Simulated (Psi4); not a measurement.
# H2 (SMILES [H][H]): HF/def2-SVPD (sweep point 2)

Aim: the vertical electron affinity of H2 at HF/def2-SVPD (sweep point 2), from 2 runs. 

The results are computed with Psi4 1.11.

**Experimental background.**

H₂ is two protons held by a single σ bond made of one electron pair, and its light nuclei make zero-point motion and isotopic mass matter in almost every measured energy. Coulomb explosion imaging of a supersonic jet gives an equilibrium distance of 1.34 a.u., from a Morse fit to the measured potential [9]. This is unusually short against the accepted value of about 1.4 a.u. and is a poor test of a calculated bond length.

The strength of the bond has been measured very precisely in D₂. Laser spectroscopy of a supersonic beam gives an adiabatic ionization energy of 124745.39374 ± 0.00003 cm⁻¹ between rovibrational ground levels, and a thermochemical cycle then gives D₀ = 36748.36228 ± 0.00003 cm⁻¹ for the centroid of the N = 0 level [5]. The static well depth of D₂ is greater than D₀ by the zero-point energy, roughly 0.19 eV. The static adiabatic ionization energy lies above the measured one by roughly 0.09 eV, because the ion is more weakly bound and has less zero-point energy.

Rotation of H₂ appears in the Raman spectrum of para-enriched gas at about 3 bar and room temperature, with lines at 355 (J = 0→2), 586 (1→3), 812 (2→4) and 1032 cm⁻¹ (3→5) [6]. High in the ground-state well, the v = 11 levels of H₂ with J = 1, 3, 4 and 5 lie at 32937.7554 ± 0.0016, 33186.4791 ± 0.0016, 33380.1025 ± 0.0033 and 33615.5371 ± 0.0018 cm⁻¹ above v = 0, J = 0; they were extracted from two-photon EF–X transitions using known EF level energies [7]. They test the anharmonic part of the potential, not a harmonic frequency.

Electronic excitation weakens the bond. In VUV absorption of D₂, the B state has its v = 0 and v = 1 levels (J = 0) at 90633.47 and 91575.79 cm⁻¹ above the ground level, each ± 0.03 cm⁻¹ [4], a much smaller vibrational spacing than in the ground state. The C ¹Πᵤ⁻ level with v = 0, J = 1 lies at 99424.672 ± 0.006 cm⁻¹, an earlier laser value quoted in [4]. The Q(1) line of the D–X (0,0) band of D₂ is at 113162.66 ± 0.06 cm⁻¹ [8].

Electron energy loss shows broader envelopes. Fits averaged over beam energies of 14–25 keV put the main excitation peak at 12.67 ± 0.02 eV in H₂ and 12.80 ± 0.04 eV in D₂, for gas at about 30 K [2]. A fit with three excitation peaks at 18.6 keV, on gas with 96 % D₂, gives 11.793 ± 0.020, 12.730 ± 0.005 and 14.875 ± 0.011 eV [3]. The two D₂ values near 12.8 eV are not the same quantity: the first is the only excitation peak in its fit, the second is one of three.

The closed shell interacts only weakly with rare gases. At room temperature, the second virial coefficient of the deuteron shielding of dilute D₂, after subtraction of an estimated bulk susceptibility term, is −0.55 ± 0.20 in He, 0.27 ± 0.09 in Ne and −3.78 ± 0.62 ppm mL/mol in Ar [1]. The Ne value is a small difference of two large terms and is opposite in sign to the calculated −0.38 ppm mL/mol, so its sign is not secure.

Sources

[1] "Weak intermolecular interactions in gas-phase NMR" (2011, arXiv:1107.5261)
[2] "Electron scattering on hydrogen and deuterium molecules at 14-25 keV by the "Troitsk nu-mass" experiment" (2016, arXiv:1603.04243)
[3] "Precision measurement of the electron energy-loss function in tritium and deuterium gas for the KATRIN experiment" (2021, arXiv:2105.06930)
[4] "VUV Fourier-transform absorption study of the Lyman and Werner bands in D2" (2012, arXiv:1204.3024)
[5] "Improved Ionization and Dissociation Energies of the Deuterium Molecule" (2022, arXiv:2202.00532)
[6] "Reconversion of Parahydrogen Gas in Surfactant-Coated Glass NMR Tubes" (2023, doi:10.3390/molecules28052329)
[7] "Precision measurements and test of molecular theory in highly excited vibrational states of H2 (v = 11)" (2016, doi:10.1007/s00340-016-6570-1)
[8] "VUV Spectroscopic Study of the D^1\Pi State of Molecular Deuterium" (2013, arXiv:1301.0415)
[9] "Determination of the He-He, Ne-Ne, Ar-Ar, and H$_{2}$ interaction potential by wave function imaging" (2018, arXiv:1802.02787)

The runs below aren't set against these values.

## 1. Starting point

H2 has 2 atoms, charge 0, and is taken as a singlet. As SMILES, `[H][H]`. The shape is that of a PBE0-D4/def2-TZVP optimisation.

Bond lengths: H1–H2 0.746 Å.

## 2. The energy at HF/def2-SVPD (sweep point 2)

The input, h2.in:

```
memory 1.6 GB

molecule molecule1 {
  0 1
  H      0.60338955    -0.18746083     0.31274967
  H     -0.60338955     0.18746083    -0.31274967
  units bohr
  symmetry c1
}

set basis def2-SVPD
set puream true
set scf_type pk

E, wfn = energy('scf', return_wfn=True)
print_variables()
```

The run is started by

```bash
$ psi4 h2.in h2.out -n 1
```

h2.out:

```text
Psi4 1.11 release

   => Loading Basis Set <=

    Name: DEF2-SVPD
    Role: ORBITAL
    Keyword: BASIS

         ---------------------------------------------------------
                                   SCF
                              RHF Reference
                        1 Threads,   1525 MiB Core
         ---------------------------------------------------------

  ==> Geometry <==

    Molecular point group: c1
    Full point group: D_inf_h

    Geometry (in Bohr), charge = 0, multiplicity = 1:

       Center              X                  Y                   Z               Mass
    ------------   -----------------  -----------------  -----------------  -----------------
         H            0.705005580062    -0.000000000000     0.000000000000     1.007825032230
         H           -0.705005580062     0.000000000000    -0.000000000000     1.007825032230

  Running in c1 symmetry.

  Rotational constants: A = ************  B =     60.08886  C =     60.08886 [cm^-1]
  Rotational constants: A = ************  B = 1801418.78914  C = 1801418.78914 [MHz]
  Nuclear repulsion =    0.709214244738328

  Charge       = 0
  Multiplicity = 1
  Electrons    = 2
  Nalpha       = 1
  Nbeta        = 1

  ==> Algorithm <==

  SCF Algorithm Type is PK.
  DIIS enabled.
  MOM disabled.
  Fractional occupation disabled.
  Guess Type is SAD.
  Energy threshold   = 1.00e-06
  Density threshold  = 1.00e-06
  Integral threshold = 1.00e-12

  ==> Primary Basis <==

  Basis Set: DEF2-SVPD
    Blend: DEF2-SVPD
    Number of shells: 8
    Number of basis functions: 16
    Number of Cartesian functions: 16
    Spherical Harmonics?: true
    Max angular momentum: 1

  ==> Integral Setup <==

  Using in-core PK algorithm.
   Calculation information:
      Number of atoms:                   2
      Number of AO shells:               8
      Number of primitives:             12
      Number of atomic orbitals:        16
      Number of basis functions:        16

      Integral cutoff                 1.00e-12
      Number of threads:                 1

  Performing in-core PK
  Using 18632 doubles for integral storage.
  We computed 666 shell quartets total.
  Whereas there are 666 unique shell quartets.

  ==> DiskJK: Disk-Based J/K Matrices <==

    J tasked:                  Yes
    K tasked:                  Yes
    wK tasked:                  No
    Memory [MiB]:             1144
    Schwarz Cutoff:          1E-12

  Minimum eigenvalue in the overlap matrix is 4.3166202973E-04.
  Reciprocal condition number of the overlap matrix is 1.3325144130E-04.
    Using symmetric orthogonalization.

  ==> Pre-Iterations <==

  SCF Guess: Superposition of Atomic Densities via on-the-fly atomic UHF (no occupation information).

   -------------------------
    Irrep   Nso     Nmo
   -------------------------
     A         16      16
   -------------------------
    Total      16      16
   -------------------------

  ==> Iterations <==

                        Total Energy        Delta E     RMS |[F,P]|

   @RHF iter SAD:    -0.85036868285398   -8.50369e-01   0.00000e+00
   @RHF iter   1:    -1.12627813103792   -2.75909e-01   3.00989e-03 ADIIS/DIIS
   @RHF iter   2:    -1.12884812546041   -2.56999e-03   5.48300e-04 ADIIS/DIIS
   @RHF iter   3:    -1.12894029440246   -9.21689e-05   2.94946e-05 DIIS
   @RHF iter   4:    -1.12894050857908   -2.14177e-07   2.25282e-06 DIIS
   @RHF iter   5:    -1.12894051017658   -1.59749e-09   1.51233e-07 DIIS
  Energy and wave function converged.

  ==> Post-Iterations <==

    Orbital Energies [Eh]
    ---------------------

    Doubly Occupied:

       1A     -0.590495

    Virtual:

       2A      0.155937     3A      0.242667     4A      0.242667
       5A      0.295050     6A      0.387028     7A      0.387028
       8A      0.452788     9A      0.626221    10A      1.247872
      11A      1.646838    12A      1.646838    13A      2.131208
      14A      2.341913    15A      2.341913    16A      3.763758

    Final Occupation by Irrep:
              A
    DOCC [     1 ]
    NA   [     1 ]
    NB   [     1 ]

  @RHF Final Energy:    -1.12894051017658

   => Energetics <=

    Nuclear Repulsion Energy =              0.7092142447383283
    One-Electron Energy =                  -2.4953185715282959
    Two-Electron Energy =                   0.6571638166133897
    Total Energy =                         -1.1289405101765779

Computation Completed

Properties will be evaluated at   0.000000,   0.000000,   0.000000 [a0]

Properties computed using the SCF density matrix

 Multipole Moments:

 ------------------------------------------------------------------------------------
     Multipole            Electronic (a.u.)      Nuclear  (a.u.)        Total (a.u.)
 ------------------------------------------------------------------------------------

 L = 1.  Multiply by 2.5417464519 to convert [e a0] to [Debye]
 Dipole X            :          0.0000000            0.0000000            0.0000000
 Dipole Y            :         -0.0000000            0.0000000           -0.0000000
 Dipole Z            :          0.0000000            0.0000000            0.0000000
 Magnitude           :                                                    0.0000000

 ------------------------------------------------------------------------------------

	total time  =          1 seconds =       0.02 minutes

  Variable Map:
  ----------------------------------------------------------------------------
  "CURRENT ENERGY"           =>      -1.128940510177
  "CURRENT REFERENCE ENERGY" =>      -1.128940510177
  "DD SOLVATION ENERGY"      =>       0.000000000000
  "HF KINETIC ENERGY"        =>       1.092112941535
  "HF POTENTIAL ENERGY"      =>      -2.221053451712
  "HF TOTAL ENERGY"          =>      -1.128940510177
  "HF VIRIAL RATIO"          =>       2.033721392029
  "NUCLEAR REPULSION ENERGY" =>       0.709214244738
  "ONE-ELECTRON ENERGY"      =>      -2.495318571528
  "PCM POLARIZATION ENERGY"  =>       0.000000000000
  "PE ENERGY"                =>       0.000000000000
  "SCF ITERATION ENERGY"     =>      -1.128940510177
  "SCF ITERATIONS"           =>       5.000000000000
  "SCF TOTAL ENERGY"         =>      -1.128940510177
  "TWO-ELECTRON ENERGY"      =>       0.657163816613

  Array Variable Map:
  ----------------------------------------------------------------------------
  "CURRENT DIPOLE"           =>       0.000000000000 ... 0.000000000000 1 by 3
  "SCF DIPOLE"               =>       0.000000000000 ... 0.000000000000 1 by 3
  "SCF TOTAL ENERGIES"       =>      -0.850368682854 ... -1.128940510177 1 by 6

    Psi4 run time: 0:00:00.55
```

Run time: 1.9 s. Hardware: 1 thread of Intel Xeon Platinum 8259CL at 2.50GHz (Skylake/Cascade Lake), shared host; peak memory 0.18 GiB.

## 3. The doublet anion

The input, job.dat:

```
memory 1.6 GB

molecule system {
  -1 2
  H      0.60338955    -0.18746083     0.31274967
  H     -0.60338955     0.18746083    -0.31274967
  units bohr
  symmetry c1
}

set basis def2-SVPD
set reference uhf
set puream true
set scf_type pk
set maxiter 150

energy_value, wavefunction = energy('scf', return_wfn=True)
```

The run is started by

```bash
$ psi4 -n 1 job.dat job.out
```

job.out:

```text
Psi4 1.11 release

   => Loading Basis Set <=

    Name: DEF2-SVPD
    Role: ORBITAL
    Keyword: BASIS

         ---------------------------------------------------------
                                   SCF
                              UHF Reference
                        1 Threads,   1525 MiB Core
         ---------------------------------------------------------

  ==> Geometry <==

    Molecular point group: c1
    Full point group: D_inf_h

    Geometry (in Bohr), charge = -1, multiplicity = 2:

       Center              X                  Y                   Z               Mass
    ------------   -----------------  -----------------  -----------------  -----------------
         H            0.705005580062    -0.000000000000     0.000000000000     1.007825032230
         H           -0.705005580062     0.000000000000    -0.000000000000     1.007825032230

  Running in c1 symmetry.

  Rotational constants: A = ************  B =     60.08886  C =     60.08886 [cm^-1]
  Rotational constants: A = ************  B = 1801418.78914  C = 1801418.78914 [MHz]
  Nuclear repulsion =    0.709214244738328

  Charge       = -1
  Multiplicity = 2
  Electrons    = 3
  Nalpha       = 2
  Nbeta        = 1

  ==> Algorithm <==

  SCF Algorithm Type is PK.
  DIIS enabled.
  MOM disabled.
  Fractional occupation disabled.
  Guess Type is SAD.
  Energy threshold   = 1.00e-06
  Density threshold  = 1.00e-06
  Integral threshold = 1.00e-12

  ==> Primary Basis <==

  Basis Set: DEF2-SVPD
    Blend: DEF2-SVPD
    Number of shells: 8
    Number of basis functions: 16
    Number of Cartesian functions: 16
    Spherical Harmonics?: true
    Max angular momentum: 1

  ==> Integral Setup <==

  Using in-core PK algorithm.
   Calculation information:
      Number of atoms:                   2
      Number of AO shells:               8
      Number of primitives:             12
      Number of atomic orbitals:        16
      Number of basis functions:        16

      Integral cutoff                 1.00e-12
      Number of threads:                 1

  Performing in-core PK
  Using 18632 doubles for integral storage.
  We computed 666 shell quartets total.
  Whereas there are 666 unique shell quartets.

  ==> DiskJK: Disk-Based J/K Matrices <==

    J tasked:                  Yes
    K tasked:                  Yes
    wK tasked:                  No
    Memory [MiB]:             1144
    Schwarz Cutoff:          1E-12

  Minimum eigenvalue in the overlap matrix is 4.3166202973E-04.
  Reciprocal condition number of the overlap matrix is 1.3325144130E-04.
    Using symmetric orthogonalization.

  ==> Pre-Iterations <==

  SCF Guess: Superposition of Atomic Densities via on-the-fly atomic UHF (no occupation information).

   -------------------------
    Irrep   Nso     Nmo
   -------------------------
     A         16      16
   -------------------------
    Total      16      16
   -------------------------

  ==> Iterations <==

                        Total Energy        Delta E     RMS |[F,P]|

   @UHF iter SAD:    -0.85036868285398   -8.50369e-01   0.00000e+00
   @UHF iter   1:    -0.96647027938745   -1.16102e-01   4.79141e-03 ADIIS/DIIS
   @UHF iter   2:    -0.97577571881401   -9.30544e-03   1.63727e-03 ADIIS/DIIS
   @UHF iter   3:    -0.97732975534499   -1.55404e-03   5.79682e-04 ADIIS/DIIS
   @UHF iter   4:    -0.97755636347939   -2.26608e-04   1.04005e-04 ADIIS/DIIS
   @UHF iter   5:    -0.97756187050035   -5.50702e-06   9.77578e-06 DIIS
   @UHF iter   6:    -0.97756190218249   -3.16821e-08   2.03361e-06 DIIS
   @UHF iter   7:    -0.97756190497939   -2.79690e-09   5.47203e-07 DIIS
  Energy and wave function converged.

  ==> Post-Iterations <==

   @Spin Contamination Metric:   8.486584039E-03
   @S^2 Expected:                7.500000000E-01
   @S^2 Observed:                7.584865840E-01
   @S   Expected:                5.000000000E-01
   @S   Observed:                5.000000000E-01

    Orbital Energies [Eh]
    ---------------------

    Alpha Occupied:

       1A     -0.312522     2A      0.145955

    Alpha Virtual:

       3A      0.473459     4A      0.473459     5A      0.475837
       6A      0.597312     7A      0.597312     8A      0.677686
       9A      0.879921    10A      1.521316    11A      1.933832
      12A      1.933832    13A      2.423426    14A      2.631087
      15A      2.631087    16A      4.067944

    Beta Occupied:

       1A     -0.295069

    Beta Virtual:

       2A      0.434435     3A      0.488878     4A      0.488878
       5A      0.576519     6A      0.637360     7A      0.637360
       8A      0.730455     9A      0.883728    10A      1.542795
      11A      1.932997    12A      1.932997    13A      2.444977
      14A      2.644546    15A      2.644546    16A      4.081034

    Final Occupation by Irrep:
              A
    DOCC [     1 ]
    SOCC [     1 ]
    NA   [     2 ]
    NB   [     1 ]

  @UHF Final Energy:    -0.97756190497939

   => Energetics <=

    Nuclear Repulsion Energy =              0.7092142447383283
    One-Electron Energy =                  -2.9119216178129150
    Two-Electron Energy =                   1.2251454680951976
    Total Energy =                         -0.9775619049793889

  UHF NO Occupations:
  HONO-1 :    1  A 1.9957477
  HONO-0 :    2  A 1.0000000
  LUNO+0 :    3  A 0.0042523
  LUNO+1 :    4  A 0.0000000
  LUNO+2 :    5  A 0.0000000
  LUNO+3 :    6  A 0.0000000

Computation Completed

Properties will be evaluated at   0.000000,   0.000000,   0.000000 [a0]

Properties computed using the SCF density matrix

 Multipole Moments:

 ------------------------------------------------------------------------------------
     Multipole            Electronic (a.u.)      Nuclear  (a.u.)        Total (a.u.)
 ------------------------------------------------------------------------------------

 L = 1.  Multiply by 2.5417464519 to convert [e a0] to [Debye]
 Dipole X            :         -0.0000000            0.0000000           -0.0000000
 Dipole Y            :          0.0000000            0.0000000            0.0000000
 Dipole Z            :          0.0000000            0.0000000            0.0000000
 Magnitude           :                                                    0.0000000

 ------------------------------------------------------------------------------------

	total time  =          0 seconds =       0.00 minutes

    Psi4 run time: 0:00:00.55
```

Wall time 1.7 s (1 thread of Intel Xeon Platinum 8259CL at 2.50GHz (Skylake/Cascade Lake), shared host); peak memory 0.18 GiB.

## 4. Summary of results

Level: HF/def2-SVPD (sweep point 2).

| quantity | value |
| --- | --- |
| singlet H2: total energy | -1.12894 Eh |
| singlet H2: dipole moment | 0.00 D |
| singlet H2: HOMO energy | -16.07 eV |
| singlet H2: LUMO energy | 4.24 eV |
| singlet H2: HOMO–LUMO gap | 20.31 eV |
| doublet anion: total energy | -0.97756 Eh |
| doublet anion: HOMO energy (highest over α and β) | 3.97 eV |
| doublet anion: LUMO energy (lowest over α and β) | 11.82 eV |
| doublet anion: ⟨S²⟩ | 0.758 |
| vertical electron affinity (to the doublet anion) | -4.119 eV |

**Reading.** The anion lies 4.12 eV (95 kcal/mol) above the neutral: the electron isn't bound at this level, and such a value depends on the basis. Hartree–Fock misses the correlation that binds many anions. The HOMO (doublet anion) lies at positive energy, 3.97 eV: the electron is unbound at this level or held by a compact basis; values depend on the basis.
